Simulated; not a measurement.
# As2S: what a guessed cell relaxes into, part 2 of 3

The task: take a trial cell of As2S to zero force and stress.

DFT PBE, scalar-relativistic, plane waves, PAW.

## (3) Rough relaxation on the coarse mesh

input.yaml: that of step 2 with these lines changed.

```diff
@@ -22 +22,6 @@
   eigenvalues: true
+relax:
+  adjacent_minimum: "off"
+  f_tol: 0.04
+  max_steps: 70
+  cell: { stress_tol: 0.4 }
```

Run with:

```
$ dft run input.yaml --threads 1 --pin off --max-ram 2560MiB --backend cpu --events-out ev --progress --plain --runs-dir out
```

The program printed:

```text
Warning: RAYON_NUM_THREADS=1 ignored (pool sized by the plan → 1); use --threads N
Engine: dft, x86_64-unknown-linux-gnu
Pseudopotentials: kind: paw
Pseudopotential: As, paw, valence charge 15, recommended cutoff 420 eV (normal), As.paw
Pseudopotential: S, paw, valence charge 6, recommended cutoff 420 eV (normal), S.paw
Functional definition: PBE
  parameter kappa = 0.804
  parameter beta = 0.06672455060314922
  exchange = pbe_x(kappa = kappa, mu = beta*pi^2/3)
  correlation = pbe_c(beta = beta)
Crystal: 3 atoms, lattice volume = 74.387 Å³
Basis set: ecut = 420 eV, 1471 PW (Γ), exchange–correlation on 54×54×80 points (8 copies of the dense FFT grid, shifted against one another)
Bands: 22, of which v1, the nominal top of the filled ones, is band 18 counted from 1 (17 counted from 0)
Symmetry: 12 space group operations
Space group: P-3m1 (ITA 164), of the structure as read, at distance tolerance 4.2e-5 Å
k-points: 24 of 144
Non-local potential: As, projectors of the file, l = 0: 2, l = 1: 2, l = 2: 3, l = 3: 1
Non-local potential: S, projectors of the file, l = 0: 2, l = 1: 2, l = 2: 2
PAW form: soft (Blöchl's): semilocal exchange-correlation on the pseudo side does not see the compensation charge
PAW one-centre angular grid: As, 590 points (default); XC on 64 Gauss nodes
PAW one-centre angular grid: S, 110 points (default); XC on 64 Gauss nodes
Initial density: superposition of atomic densities (neutral atoms: chi_scale 0, normalization atom), corrected by the library's trained network
Initial wavefunctions: pseudopotential atomic-orbital guess
Functional: x = pbe(κ = 0.804, μ = 0.2195149727645171), c = pbe(β = 0.06672455060314922)
SCF iter   1: F=—  HF=-10612.306798 eV  |F-HF|=—  |Δ(HF+E_count)|=         —  Δρ=2.11e-3  dr2=4.56e-3  ethr=1.77e-3  ⟨swp⟩=5.3  Hψ=2266  notcnv=0
preconditioner: auto → LDOS  [metal: Δε(μ)=0.047 eV  Ē_g=7.946 eV  σ=0.100 eV  W_gap=0.25  n_scr=22 (ndim 8)  ℏωp=17.2 eV  f_vac=0.013  D(μ)=2.75/eV (n_scr^D=22)  β→1.0]
SCF iter   2: F=—  HF=-10612.306314 eV  |F-HF|=—  |Δ(HF+E_count)|=   4.84e-4  Δρ=5.87e-4  dr2=2.87e-4  ethr=1.27e-5  ⟨swp⟩=2.0  Hψ=885  notcnv=0
SCF iter   3: F=—  HF=-10612.306348 eV  |F-HF|=—  |Δ(HF+E_count)|=   3.37e-5  Δρ=2.04e-4  dr2=4.32e-5  ethr=7.97e-7  ⟨swp⟩=2.0  Hψ=722  notcnv=0
SCF iter   4: F=—  HF=-10612.306355 eV  |F-HF|=—  |Δ(HF+E_count)|=   7.04e-6  Δρ=7.42e-5  dr2=6.46e-6  ethr=1.20e-7  ⟨swp⟩=3.0  Hψ=987  notcnv=0
SCF iter   5: F=—  HF=-10612.306354 eV  |F-HF|=—  |Δ(HF+E_count)|=   1.42e-6  Δρ=1.43e-5  dr2=2.07e-7  ethr=1.79e-8  ⟨swp⟩=2.0  Hψ=963  notcnv=0
SCF iter   6: F=-10612.306354 eV  HF=-10612.306354 eV  |F-HF|=1.25e-8  |Δ(HF+E_count)|=   1.01e-8  Δρ=4.34e-6  dr2=1.81e-8  ethr=2.78e-10  ⟨swp⟩=5.1  Hψ=2234  notcnv=0
SCF 1 converged in 6 iterations: F = -10612.306354 eV  dr2 = 1.81e-8
relax step   1: F+E_penalty+E_count = -10612.30635362 eV  Δ(F+E_penalty+E_count) = +0.000e0 eV  max|allowed force component| = 9.202e-1 eV/Å  Δτ_max = 0.0000 Å  P = -6.366 GPa  Ω = 74.387 Å³  (6 SCF iters, dr2 threshold 1.00e-7 eV, accepted)
Crystal: 3 atoms, lattice volume = 67.646 Å³
Basis set: ecut = 420 eV, 1349 PW (Γ), exchange–correlation on 54×54×80 points (8 copies of the dense FFT grid, shifted against one another)
Initial density: handed on by an earlier stage of this run
Initial wavefunctions: those handed on with the density
iter 1 solved again at ethr=2.87e-5 eV; its pass at ethr=3.10e-3 eV (dr2=1.03e-2 eV) is discarded
SCF iter   1: F=—  HF=-10613.021483 eV  |F-HF|=—  |Δ(HF+E_count)|=         —  Δρ=3.89e-3  dr2=1.03e-2  ethr=2.87e-5  ⟨swp⟩=1.3  Hψ=2882  notcnv=0
preconditioner: auto → Kerker (q_TF=auto, 2.456 Å⁻¹)  [metal: Δε(μ)=0.067 eV  Ē_g=8.333 eV  σ=0.100 eV  W_gap=0.37  n_scr=22 (ndim 8)  ℏωp=18.1 eV  f_vac=0.000  D(μ)=2.03/eV (n_scr^D=20)]
SCF iter   2: F=—  HF=-10613.021849 eV  |F-HF|=—  |Δ(HF+E_count)|=   3.66e-4  Δρ=2.44e-3  dr2=5.14e-3  ethr=2.86e-5  ⟨swp⟩=1.0  Hψ=528  notcnv=0
SCF iter   3: F=—  HF=-10613.022021 eV  |F-HF|=—  |Δ(HF+E_count)|=   1.72e-4  Δρ=4.58e-4  dr2=2.69e-4  ethr=1.43e-5  ⟨swp⟩=2.0  Hψ=594  notcnv=0
SCF iter   4: F=—  HF=-10613.022012 eV  |F-HF|=—  |Δ(HF+E_count)|=   9.28e-6  Δρ=1.69e-4  dr2=3.47e-5  ethr=7.48e-7  ⟨swp⟩=2.0  Hψ=961  notcnv=0
SCF iter   5: F=—  HF=-10613.021976 eV  |F-HF|=—  |Δ(HF+E_count)|=   3.56e-5  Δρ=9.12e-5  dr2=6.52e-6  ethr=9.64e-8  ⟨swp⟩=2.0  Hψ=961  notcnv=0
SCF iter   6: F=—  HF=-10613.021981 eV  |F-HF|=—  |Δ(HF+E_count)|=   4.13e-6  Δρ=3.08e-5  dr2=9.05e-7  ethr=1.81e-8  ⟨swp⟩=2.0  Hψ=960  notcnv=0
SCF iter   7: F=-10613.021981 eV  HF=-10613.021981 eV  |F-HF|=4.95e-8  |Δ(HF+E_count)|=   4.48e-7  Δρ=8.81e-6  dr2=9.32e-8  ethr=8.33e-10  ⟨swp⟩=5.0  Hψ=2338  notcnv=0
SCF 2 converged in 7 iterations: F = -10613.021981 eV  dr2 = 9.32e-8
relax step   2: F+E_penalty+E_count = -10613.02198109 eV  Δ(F+E_penalty+E_count) = -7.156e-1 eV  max|allowed force component| = 1.265e0 eV/Å  Δτ_max = 0.1716 Å  P = -6.043 GPa  Ω = 67.646 Å³  energy of the carried Pulay correction = +6.598e-4 eV  (7 SCF iters, dr2 threshold 3.00e-7 eV, accepted)
Crystal: 3 atoms, lattice volume = 61.874 Å³
Basis set: ecut = 420 eV, 1229 PW (Γ), exchange–correlation on 54×54×80 points (8 copies of the dense FFT grid, shifted against one another)
iter 1 solved again at ethr=5.27e-5 eV; its pass at ethr=3.10e-3 eV (dr2=1.90e-2 eV) is discarded
SCF iter   1: F=—  HF=-10613.646463 eV  |F-HF|=—  |Δ(HF+E_count)|=         —  Δρ=5.94e-3  dr2=1.92e-2  ethr=5.27e-5  ⟨swp⟩=1.1  Hψ=2910  notcnv=0
preconditioner: auto → Kerker (q_TF=auto, 2.493 Å⁻¹)  [metal: Δε(μ)=0.044 eV  Ē_g=8.915 eV  σ=0.100 eV  W_gap=0.24  n_scr=20 (ndim 8)  ℏωp=18.9 eV  f_vac=0.000  D(μ)=2.56/eV (n_scr^D=22)]
SCF iter   2: F=—  HF=-10613.647046 eV  |F-HF|=—  |Δ(HF+E_count)|=   5.83e-4  Δρ=3.76e-3  dr2=7.81e-3  ethr=5.27e-5  ⟨swp⟩=1.0  Hψ=528  notcnv=0
SCF iter   3: F=—  HF=-10613.647788 eV  |F-HF|=—  |Δ(HF+E_count)|=   7.42e-4  Δρ=5.37e-4  dr2=2.60e-4  ethr=2.17e-5  ⟨swp⟩=1.9  Hψ=590  notcnv=0
SCF iter   4: F=—  HF=-10613.647798 eV  |F-HF|=—  |Δ(HF+E_count)|=   1.07e-5  Δρ=2.75e-4  dr2=5.44e-5  ethr=7.21e-7  ⟨swp⟩=2.0  Hψ=958  notcnv=0
SCF iter   5: F=—  HF=-10613.647819 eV  |F-HF|=—  |Δ(HF+E_count)|=   2.11e-5  Δρ=1.04e-4  dr2=8.31e-6  ethr=1.51e-7  ⟨swp⟩=2.0  Hψ=955  notcnv=0
SCF iter   6: F=—  HF=-10613.647827 eV  |F-HF|=—  |Δ(HF+E_count)|=   7.67e-6  Δρ=2.87e-5  dr2=4.93e-7  ethr=2.31e-8  ⟨swp⟩=2.0  Hψ=721  notcnv=0
SCF iter   7: F=-10613.647828 eV  HF=-10613.647828 eV  |F-HF|=1.95e-8  |Δ(HF+E_count)|=   5.30e-7  Δρ=4.66e-6  dr2=1.46e-8  ethr=8.33e-10  ⟨swp⟩=5.1  Hψ=2324  notcnv=0
SCF 3 converged in 7 iterations: F = -10613.647828 eV  dr2 = 1.46e-8
relax step   3: F+E_penalty+E_count = -10613.64782758 eV  Δ(F+E_penalty+E_count) = -6.258e-1 eV  max|allowed force component| = 8.412e-1 eV/Å  Δτ_max = 0.1949 Å  P = -4.254 GPa  Ω = 61.874 Å³  energy of the carried Pulay correction = +1.277e-3 eV  (7 SCF iters, dr2 threshold 3.00e-7 eV, accepted)
Crystal: 3 atoms, lattice volume = 56.303 Å³
Basis set: ecut = 420 eV, 1095 PW (Γ), exchange–correlation on 54×54×80 points (8 copies of the dense FFT grid, shifted against one another)
iter 1 solved again at ethr=1.30e-4 eV; its pass at ethr=3.10e-3 eV (dr2=4.68e-2 eV) is discarded
SCF iter   1: F=—  HF=-10613.673979 eV  |F-HF|=—  |Δ(HF+E_count)|=         —  Δρ=1.02e-2  dr2=4.73e-2  ethr=1.30e-4  ⟨swp⟩=1.0  Hψ=2908  notcnv=0
preconditioner: auto → Kerker (q_TF=auto, 2.532 Å⁻¹)  [metal: Δε(μ)=0.023 eV  Ē_g=9.620 eV  σ=0.100 eV  W_gap=0.13  n_scr=20 (ndim 8)  ℏωp=19.8 eV  f_vac=0.000  D(μ)=3.27/eV (n_scr^D=22)]
SCF iter   2: F=—  HF=-10613.670879 eV  |F-HF|=—  |Δ(HF+E_count)|=   3.10e-3  Δρ=6.10e-3  dr2=1.65e-2  ethr=1.30e-4  ⟨swp⟩=1.0  Hψ=528  notcnv=0
preconditioner: auto → Resta (q_TF=auto, 2.532 Å⁻¹)  ε∞=5.2  [insulator: Δε(μ)=0.190 eV  Ē_g=9.617 eV  σ=0.100 eV  W_gap=0.50  n_scr=20 (ndim 8)  ℏωp=19.8 eV  f_vac=0.000  D(μ)=3.23/eV (n_scr^D=22)  ε∞_Penn≈5.2]
SCF iter   3: F=—  HF=-10613.670654 eV  |F-HF|=—  |Δ(HF+E_count)|=   2.25e-4  Δρ=1.21e-3  dr2=1.23e-3  ethr=4.59e-5  ⟨swp⟩=1.0  Hψ=528  notcnv=0
SCF iter   4: F=—  HF=-10613.670740 eV  |F-HF|=—  |Δ(HF+E_count)|=   8.62e-5  Δρ=3.49e-4  dr2=7.18e-5  ethr=3.43e-6  ⟨swp⟩=2.4  Hψ=792  notcnv=0
SCF iter   5: F=—  HF=-10613.670783 eV  |F-HF|=—  |Δ(HF+E_count)|=   4.21e-5  Δρ=1.09e-4  dr2=8.37e-6  ethr=2.00e-7  ⟨swp⟩=2.0  Hψ=962  notcnv=0
SCF iter   6: F=—  HF=-10613.670780 eV  |F-HF|=—  |Δ(HF+E_count)|=   2.80e-6  Δρ=4.13e-5  dr2=8.99e-7  ethr=2.32e-8  ⟨swp⟩=2.0  Hψ=962  notcnv=0
SCF iter   7: F=-10613.670781 eV  HF=-10613.670781 eV  |F-HF|=3.06e-8  |Δ(HF+E_count)|=   9.33e-7  Δρ=7.63e-6  dr2=2.53e-8  ethr=8.33e-10  ⟨swp⟩=5.0  Hψ=2377  notcnv=0
SCF 4 converged in 7 iterations: F = -10613.670781 eV  dr2 = 2.53e-8
relax step   4: F+E_penalty+E_count = -10613.67078067 eV  Δ(F+E_penalty+E_count) = -2.295e-2 eV  max|allowed force component| = 1.058e0 eV/Å  Δτ_max = 0.1964 Å  P = +4.927 GPa  Ω = 56.303 Å³  energy of the carried Pulay correction = +1.924e-3 eV  (7 SCF iters, dr2 threshold 3.00e-7 eV, accepted)
Crystal: 3 atoms, lattice volume = 58.987 Å³
Basis set: ecut = 420 eV, 1143 PW (Γ), exchange–correlation on 54×54×80 points (8 copies of the dense FFT grid, shifted against one another)
iter 1 solved again at ethr=5.64e-5 eV; its pass at ethr=3.10e-3 eV (dr2=2.03e-2 eV) is discarded
SCF iter   1: F=—  HF=-10613.809134 eV  |F-HF|=—  |Δ(HF+E_count)|=         —  Δρ=5.89e-3  dr2=2.06e-2  ethr=5.64e-5  ⟨swp⟩=1.6  Hψ=3190  notcnv=0
preconditioner: auto → Kerker (q_TF=auto, 2.513 Å⁻¹)  [metal: Δε(μ)=0.026 eV  Ē_g=9.278 eV  σ=0.100 eV  W_gap=0.14  n_scr=20 (ndim 8)  ℏωp=19.3 eV  f_vac=0.001  D(μ)=1.63/eV (n_scr^D=8)]
SCF iter   2: F=—  HF=-10613.807400 eV  |F-HF|=—  |Δ(HF+E_count)|=   1.73e-3  Δρ=3.44e-3  dr2=6.34e-3  ethr=5.64e-5  ⟨swp⟩=1.1  Hψ=530  notcnv=0
SCF iter   3: F=—  HF=-10613.807645 eV  |F-HF|=—  |Δ(HF+E_count)|=   2.46e-4  Δρ=7.85e-4  dr2=4.25e-4  ethr=1.76e-5  ⟨swp⟩=2.0  Hψ=665  notcnv=0
SCF iter   4: F=—  HF=-10613.807815 eV  |F-HF|=—  |Δ(HF+E_count)|=   1.70e-4  Δρ=2.01e-4  dr2=3.75e-5  ethr=1.18e-6  ⟨swp⟩=2.7  Hψ=915  notcnv=0
SCF iter   5: F=—  HF=-10613.807803 eV  |F-HF|=—  |Δ(HF+E_count)|=   1.21e-5  Δρ=7.78e-5  dr2=6.41e-6  ethr=1.04e-7  ⟨swp⟩=2.0  Hψ=962  notcnv=0
SCF iter   6: F=—  HF=-10613.807798 eV  |F-HF|=—  |Δ(HF+E_count)|=   4.78e-6  Δρ=3.83e-5  dr2=9.65e-7  ethr=1.78e-8  ⟨swp⟩=2.0  Hψ=962  notcnv=0
SCF iter   7: F=-10613.807799 eV  HF=-10613.807799 eV  |F-HF|=2.93e-8  |Δ(HF+E_count)|=   3.30e-7  Δρ=8.96e-6  dr2=1.03e-7  ethr=8.33e-10  ⟨swp⟩=5.3  Hψ=2332  notcnv=0
SCF 5 converged in 7 iterations: F = -10613.807799 eV  dr2 = 1.03e-7
relax step   5: F+E_penalty+E_count = -10613.80779861 eV  Δ(F+E_penalty+E_count) = -1.370e-1 eV  max|allowed force component| = 1.306e-1 eV/Å  Δτ_max = 0.1014 Å  P = -0.642 GPa  Ω = 58.987 Å³  energy of the carried Pulay correction = +1.606e-3 eV  (7 SCF iters, dr2 threshold 3.00e-7 eV, accepted)
Crystal: 3 atoms, lattice volume = 59.085 Å³
iter 1 solved again at ethr=2.46e-6 eV; its pass at ethr=3.10e-3 eV (dr2=8.84e-4 eV) is discarded
SCF iter   1: F=—  HF=-10613.807847 eV  |F-HF|=—  |Δ(HF+E_count)|=         —  Δρ=1.21e-3  dr2=9.51e-4  ethr=2.46e-6  ⟨swp⟩=2.0  Hψ=3480  notcnv=0
preconditioner: auto → Kerker (q_TF=auto, 2.512 Å⁻¹)  [metal: Δε(μ)=0.141 eV  Ē_g=9.283 eV  σ=0.100 eV  W_gap=0.50  n_scr=20 (ndim 8)  ℏωp=19.3 eV  f_vac=0.000  D(μ)=1.81/eV (n_scr^D=20)]
SCF iter   2: F=—  HF=-10613.807770 eV  |F-HF|=—  |Δ(HF+E_count)|=   7.65e-5  Δρ=7.24e-4  dr2=3.68e-4  ethr=2.46e-6  ⟨swp⟩=1.0  Hψ=528  notcnv=0
SCF iter   3: F=—  HF=-10613.807735 eV  |F-HF|=—  |Δ(HF+E_count)|=   3.56e-5  Δρ=1.26e-4  dr2=2.00e-5  ethr=1.02e-6  ⟨swp⟩=2.1  Hψ=672  notcnv=0
SCF iter   4: F=—  HF=-10613.807701 eV  |F-HF|=—  |Δ(HF+E_count)|=   3.40e-5  Δρ=6.69e-5  dr2=4.30e-6  ethr=5.56e-8  ⟨swp⟩=2.0  Hψ=956  notcnv=0
SCF iter   5: F=—  HF=-10613.807700 eV  |F-HF|=—  |Δ(HF+E_count)|=   9.96e-7  Δρ=2.98e-5  dr2=8.52e-7  ethr=1.19e-8  ⟨swp⟩=2.0  Hψ=960  notcnv=0
SCF iter   6: F=-10613.807700 eV  HF=-10613.807700 eV  |F-HF|=3.30e-8  |Δ(HF+E_count)|=   2.23e-7  Δρ=1.01e-5  dr2=7.32e-8  ethr=8.33e-10  ⟨swp⟩=5.1  Hψ=2229  notcnv=0
SCF 6 converged in 6 iterations: F = -10613.807700 eV  dr2 = 7.32e-8
relax step   6: F+E_penalty+E_count = -10613.80770017 eV  Δ(F+E_penalty+E_count) = +9.844e-5 eV  max|allowed force component| = 1.380e-2 eV/Å  Δτ_max = 0.0132 Å  P = -0.728 GPa  Ω = 59.085 Å³  energy of the carried Pulay correction = +1.594e-3 eV  (6 SCF iters, dr2 threshold 3.00e-7 eV, rejected (line search))
Crystal: 3 atoms, lattice volume = 58.561 Å³
iter 1 solved again at ethr=2.15e-6 eV; its pass at ethr=3.10e-3 eV (dr2=7.73e-4 eV) is discarded
SCF iter   1: F=—  HF=-10613.812654 eV  |F-HF|=—  |Δ(HF+E_count)|=         —  Δρ=8.85e-4  dr2=7.25e-4  ethr=2.15e-6  ⟨swp⟩=2.1  Hψ=3303  notcnv=0
preconditioner: auto → Kerker (q_TF=auto, 2.516 Å⁻¹)  [metal: Δε(μ)=0.120 eV  Ē_g=9.334 eV  σ=0.100 eV  W_gap=0.47  n_scr=20 (ndim 8)  ℏωp=19.4 eV  f_vac=0.000  D(μ)=1.56/eV (n_scr^D=8)]
SCF iter   2: F=—  HF=-10613.812563 eV  |F-HF|=—  |Δ(HF+E_count)|=   9.08e-5  Δρ=5.39e-4  dr2=2.88e-4  ethr=2.01e-6  ⟨swp⟩=1.0  Hψ=528  notcnv=0
SCF iter   3: F=—  HF=-10613.812516 eV  |F-HF|=—  |Δ(HF+E_count)|=   4.71e-5  Δρ=1.18e-4  dr2=1.57e-5  ethr=8.00e-7  ⟨swp⟩=2.1  Hψ=668  notcnv=0
SCF iter   4: F=—  HF=-10613.812484 eV  |F-HF|=—  |Δ(HF+E_count)|=   3.18e-5  Δρ=6.92e-5  dr2=3.55e-6  ethr=4.37e-8  ⟨swp⟩=2.0  Hψ=959  notcnv=0
SCF iter   5: F=—  HF=-10613.812485 eV  |F-HF|=—  |Δ(HF+E_count)|=   3.97e-7  Δρ=1.91e-5  dr2=4.09e-7  ethr=9.86e-9  ⟨swp⟩=2.2  Hψ=960  notcnv=0
SCF iter   6: F=—  HF=-10613.812485 eV  |F-HF|=—  |Δ(HF+E_count)|=   1.80e-7  Δρ=7.35e-6  dr2=3.96e-8  ethr=1.14e-9  ⟨swp⟩=2.0  Hψ=757  notcnv=0
SCF iter   7: F=—  HF=-10613.812485 eV  |F-HF|=—  |Δ(HF+E_count)|=   2.88e-8  Δρ=1.51e-6  dr2=2.14e-9  ethr=1.10e-10  ⟨swp⟩=2.0  Hψ=722  notcnv=0
SCF iter   8: F=-10613.812485 eV  HF=-10613.812485 eV  |F-HF|=1.18e-10  |Δ(HF+E_count)|=   1.18e-9  Δρ=5.47e-7  dr2=2.61e-10  ethr=5.33e-12  ⟨swp⟩=4.0  Hψ=1942  notcnv=0
SCF 7 converged in 8 iterations: F = -10613.812485 eV  dr2 = 2.61e-10
relax step   7: F+E_penalty+E_count = -10613.81248491 eV  Δ(F+E_penalty+E_count) = -4.686e-3 eV  max|allowed force component| = 3.075e-2 eV/Å  Δτ_max = 0.0083 Å  P = -0.001 GPa  Ω = 58.561 Å³  energy of the carried Pulay correction = +1.655e-3 eV  (8 SCF iters, accepted)
Basis set: ecut = 420 eV, 1143 PW (Γ), exchange–correlation on 54×54×64 points (8 copies of the dense FFT grid, shifted against one another)
Initial wavefunctions: pseudopotential atomic-orbital guess (no wavefunctions were taken with the density)
iter 1 solved again at ethr=1.43e-8 eV; its pass at ethr=3.10e-3 eV (dr2=5.17e-6 eV) is discarded
SCF iter   1: F=—  HF=-10613.811253 eV  |F-HF|=—  |Δ(HF+E_count)|=         —  Δρ=9.13e-5  dr2=9.51e-7  ethr=1.43e-8  ⟨swp⟩=3.1  Hψ=3561  notcnv=0
preconditioner: auto → Kerker (q_TF=auto, 2.516 Å⁻¹)  [metal: Δε(μ)=0.119 eV  Ē_g=9.335 eV  σ=0.100 eV  W_gap=0.47  n_scr=20 (ndim 8)  ℏωp=19.4 eV  f_vac=0.000  D(μ)=1.56/eV (n_scr^D=8)]
SCF iter   2: F=—  HF=-10613.811284 eV  |F-HF|=—  |Δ(HF+E_count)|=   3.09e-5  Δρ=6.11e-5  dr2=8.41e-7  ethr=2.64e-9  ⟨swp⟩=2.0  Hψ=962  notcnv=0
SCF iter   3: F=—  HF=-10613.811284 eV  |F-HF|=—  |Δ(HF+E_count)|=   4.76e-7  Δρ=2.68e-5  dr2=1.81e-7  ethr=2.34e-9  ⟨swp⟩=1.5  Hψ=569  notcnv=0
SCF iter   4: F=—  HF=-10613.811284 eV  |F-HF|=—  |Δ(HF+E_count)|=   3.28e-9  Δρ=3.62e-6  dr2=5.59e-9  ethr=5.02e-10  ⟨swp⟩=2.5  Hψ=819  notcnv=0
SCF iter   5: F=-10613.811284 eV  HF=-10613.811284 eV  |F-HF|=1.71e-10  |Δ(HF+E_count)|=   1.13e-9  Δρ=5.92e-7  dr2=2.39e-10  ethr=5.33e-12  ⟨swp⟩=4.0  Hψ=1779  notcnv=0
SCF 8 converged in 5 iterations: F = -10613.811284 eV  dr2 = 2.39e-10
relax step   8: F+E_penalty+E_count = -10613.81128418 eV  Δ(F+E_penalty+E_count) = +1.201e-3 eV  max|allowed force component| = 3.094e-2 eV/Å  Δτ_max = 0.0000 Å  P = -0.006 GPa  Ω = 58.561 Å³  stress off target by 1.47e-1 GPa  SCF on the basis re-selected at this cell (its energy is not comparable with the rows above)  (5 SCF iters)
basis re-selected at this cell: Δ(F+E_penalty+E_count) = +1.201e-3 eV, ΔP = -0.005 GPa vs the last step (what re-selecting the basis moved, of the pressure what is left beyond the Pulay correction that the steps carried, after the strain that the cell walked since its last selection, with what the two solves' SCF thresholds leave and, on support functions, any second-order correction that the steps lacked; it is no measure of the basis error at this ecutwfc). The dense FFT grid was sized anew with the basis: this SCF ran on 27×27×32 points, the steps before it on 27×27×40, so part of this shift can come from that change (see relax.cell in the input reference). This SCF's stress stands 1.47e-1 GPa from its target on what of the cell is left free (relax.cell.stress_tol is 4.00e-1 GPa) and its largest allowed force component is 3.09e-2 eV/Å (relax.f_tol is 4.00e-2 eV/Å): within both
SCF converged after 5 iterations
Free energy (F): -10613.811284 eV
Harris-Foulkes:  -10613.811284 eV  (|F-HF|=1.71e-10)
Internal energy: -10613.803467 eV  (E = F + TS)
E sigma→0 (E₀):  -10613.807376 eV
Entropy (-TS):   -0.007817 eV (-2.606 meV/atom)
Fermi energy:    10.002892 eV
--- Per-component energies (eV) ---
  E_band       = -455.794865
  E_kinetic    = 309.062046
  E_local      = -3566.171098  (includes V_loc(G=0)·N_el)
  E_nonlocal   = -1312.165755
  E_hartree    = 1948.637357
  E_xc         = -254.660091
  E_vxc        = -244.753119  (∫ρ·V_xc dr)
  E_paw        = -4269.370178  (= ΣΔE_a)
  E_vpaw       = 460.957258  (= ΣTr[D̂ρ^β])
  E_aug_tail   = 0.000019  (compensation charges beyond the density's cutoff)
  E_ewald      = -3469.135767
  E_smearing   = -0.007817  (= −TS)
  E_closure    = 0.000000  (closes the sum)
  Σ components = -10613.811284   (vs F -10613.811284, Δ=0.00e0)
--- Forces (eV/Å), atoms counted from 1 ---
  atom   1  As    -0.00000000     0.00000000     0.03094251
  atom   2  As     0.00000000    -0.00000000    -0.03094251
  atom   3  S      0.00000000     0.00000000     0.00000000
  max |Σ_I F_I| component: 8.67e-19 eV/Å
--- Stress (GPa, compression-positive) ---
        0.064220       0.000000      -0.000000
        0.000000       0.064220      -0.000000
       -0.000000      -0.000000      -0.146625
  P = ⅓ Tr σ = -0.0061 GPa (-0.061 kbar)
--- Band table (eV; the first three rows and the last of 24) ---
  k-point 0: bands = ["-25.8933", "-25.8933", "-25.8651", "-25.8623", "-25.8623", "-25.8318", "-25.8255", "-25.8255", "-25.8004", "-25.8004", "-5.2663", "-0.7514", "1.3253", "7.4185", "7.4185", "8.6017", "8.6017", "8.7267", "9.4295", "13.1208", "13.6011", "13.6011"]
  k-point 1: bands = ["-25.8934", "-25.8934", "-25.8652", "-25.8626", "-25.8626", "-25.8316", "-25.8252", "-25.8252", "-25.8004", "-25.8004", "-4.9202", "-2.1283", "2.8057", "7.4130", "7.4130", "8.1525", "9.0149", "9.0149", "10.0170", "12.3939", "12.3939", "12.4601"]
  k-point 2: bands = ["-25.8934", "-25.8934", "-25.8653", "-25.8629", "-25.8629", "-25.8314", "-25.8249", "-25.8249", "-25.8003", "-25.8003", "-4.1753", "-3.4482", "3.9961", "7.4191", "7.4191", "7.5022", "9.7047", "9.7047", "11.0952", "11.1740", "11.1740", "11.2533"]
  k-point 23: bands = ["-25.8901", "-25.8573", "-25.8573", "-25.8530", "-25.8456", "-25.8456", "-25.8346", "-25.8346", "-25.8342", "-25.8032", "-2.7774", "-0.6244", "-0.6244", "3.8743", "4.1113", "4.1113", "10.7576", "11.6292", "11.6292", "13.4973", "13.6058", "13.6058"]
--- Relaxed structure (7 steps of the walk, 6 accepted, 1 SCFs on fresh bases) ---
  F+E_penalty+E_count = -10613.81128418 eV   max|allowed force component| = 3.094e-2 eV/Å   (the final SCF, on the basis selected at the relaxed cell)
  cell:  # Å, volume = 58.5608 Å³
    - [3.820568938310918, -2.779994875639157e-9, -2.761810177573519e-17]
    - [-1.9102844667479126, 3.308709758876994, 1.3809050887867605e-17]
    - [-3.799083922621388e-17, 2.764363057744511e-26, 4.632554339664446]
  atoms:
    - { symbol: As, position: [0.33333333333333337, 0.6666666666666667, 0.344416833368615] }
    - { symbol: As, position: [0.6666666666666666, 0.33333333333333337, 0.655583166631385] }
    - { symbol: S, position: [5.601782547614942e-34, 1.0899635757918328e-34, 3.390630839570623e-18] }
```

Run time: 5.4 s. Hardware: 1 thread of AMD EPYC 9R45 (Zen 5), shared host; peak memory 0.42 GiB.

Step by step:

| step | energy from step 1 (eV/cell) | largest force component (eV/Å) | pressure (GPa) | volume (Å³) |
| --- | --- | --- | --- | --- |
| 1 | 0.0000 | 0.9202 | -6.37 | 74.39 |
| 2 | -0.7156 | 1.2646 | -6.04 | 67.65 |
| 3 | -1.3415 | 0.8412 | -4.25 | 61.87 |
| 4 | -1.3644 | 1.0580 | 4.93 | 56.30 |
| 5 | -1.5014 | 0.1306 | -0.64 | 58.99 |
| 6 | -1.5013 | 0.0138 | -0.73 | 59.09 |
| 7 | -1.5061 | 0.0307 | 0.00 | 58.56 |
| 8 | -1.5049 | 0.0309 | -0.01 | 58.56 |

Step 1 is the start. Step 8 repeats the geometry before it on a plane-wave basis chosen anew for that cell, so its energy need not be comparable with the rows above. Step 6 was tried and not accepted.

|  | before | after | change |
| --- | --- | --- | --- |
| a (Å) | 3.967 | 3.821 | -3.7 % |
| b (Å) | 3.967 | 3.821 | -3.7 % |
| c (Å) | 5.457 | 4.633 | -15.1 % |
| volume (Å³/atom) | 24.80 | 19.52 | -21.3 % |
| shortest distance (Å) | 2.690 | 2.635 | -2.0 % |
| space group (0.01 Å) | P-3m1 | P-3m1 | same |

The run keeps the 12 symmetry operations of the start, so it could not have lowered the symmetry.

(Part 2 of 3 ends here.)
